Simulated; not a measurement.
Program: an electronic-structure code.

Input file:

```yaml
crystal:
  lattice:
    - [5.8006, 0.0, 0.0]
    - [-2.9003, 5.023467, 0.0]
    - [0.0, 0.0, 21.07775]
  atoms:
    - { symbol: W, position: [0.0, 0.0, 0.0474434] }
    - { symbol: C, position: [0.3333333, 0.1666667, 0.1146019] }
    - { symbol: W, position: [0.0, 0.0, 0.1817604] }
    - { symbol: C, position: [0.3333333, 0.1666667, 0.2489189] }
    - { symbol: W, position: [0.0, 0.0, 0.3160774] }
    - { symbol: C, position: [0.3333333, 0.1666667, 0.3832359] }
    - { symbol: W, position: [0.0, 0.5, 0.0474434] }
    - { symbol: C, position: [0.3333333, 0.6666667, 0.1146019] }
    - { symbol: W, position: [0.0, 0.5, 0.1817604] }
    - { symbol: C, position: [0.3333333, 0.6666667, 0.2489189] }
    - { symbol: W, position: [0.0, 0.5, 0.3160774] }
    - { symbol: C, position: [0.3333333, 0.6666667, 0.3832359] }
    - { symbol: W, position: [0.5, 0.0, 0.0474434] }
    - { symbol: C, position: [0.8333333, 0.1666667, 0.1146019] }
    - { symbol: W, position: [0.5, 0.0, 0.1817604] }
    - { symbol: C, position: [0.8333333, 0.1666667, 0.2489189] }
    - { symbol: W, position: [0.5, 0.0, 0.3160774] }
    - { symbol: C, position: [0.8333333, 0.1666667, 0.3832359] }
    - { symbol: W, position: [0.5, 0.5, 0.0474434] }
    - { symbol: C, position: [0.8333333, 0.6666667, 0.1146019] }
    - { symbol: W, position: [0.5, 0.5, 0.1817604] }
    - { symbol: C, position: [0.8333333, 0.6666667, 0.2489189] }
    - { symbol: W, position: [0.5, 0.5, 0.3160774] }
    - { symbol: C, position: [0.8333333, 0.6666667, 0.3832359] }
    - { symbol: S, position: [0.3143828, 0.6742222, 0.5612034] }
    - { symbol: H, position: [0.5438074, 0.9010088, 0.5706921] }
    - { symbol: H, position: [0.1681805, 0.7908736, 0.5706921] }
basis:
  ecutwfc: 420.0
kpoints:
  mp_grid: { grid: [3, 3, 1] }
hamiltonian:
  xc: pbe
  dispersion: d3bj
  pseudopotentials: { kind: paw, paw: { folder: soft_1 } }
scf:
  occupations: { method: fermi_dirac, width: 0.1 }
  lower_state_search: "off"
  max_iter: 51
md:
  timestep: 0.5
  n_steps: 25
  ensemble: nvt_langevin
  initial_velocities: zero
  seed: 831990
  initial_site_velocities:
    - { site: 24, velocity: [0.0, 0.0, -0.075253] }
    - { site: 25, velocity: [0.0, 0.0, -0.075253] }
    - { site: 26, velocity: [0.0, 0.0, -0.075253] }
  constraints: [{ sites: [0, 1, 6, 7, 12, 13, 18, 19] }]
  pressure: 1.0
```

Command:

```bash
$ dft run input.yaml --threads 4 --pin off --max-ram 10240MiB --backend cpu --events-out ev --progress --plain --runs-dir out
```

Problem. Does this input run?

Solution. The input was rejected before any iteration.

```
Error: 3 input errors — fix all and re-run
  1. invalid value for `md.temperature`: is required — the nvt_* ensembles, npt_langevin and the maxwell_boltzmann velocity draw need a target temperature in K
  2. invalid value for `md.pressure`: only applies to ensemble: npt_langevin — drop it or switch ensemble
  3. invalid value for `md.initial_site_velocities`: a typed velocity only applies to ensemble: nve — a thermostat acts on every atom and takes it away within about 1/md.friction (nvt_langevin, npt_langevin) or a few md.nose_hoover.tau (nvt_nose_hoover); run nve, or drop the list
```

The PBE-D3(BJ) dynamics run behind this (27 atoms in its input) lasted 0.02 s of wall time on 4 threads of Arm Neoverse V1. The host was shared, so the time is rough. The program was a development build.
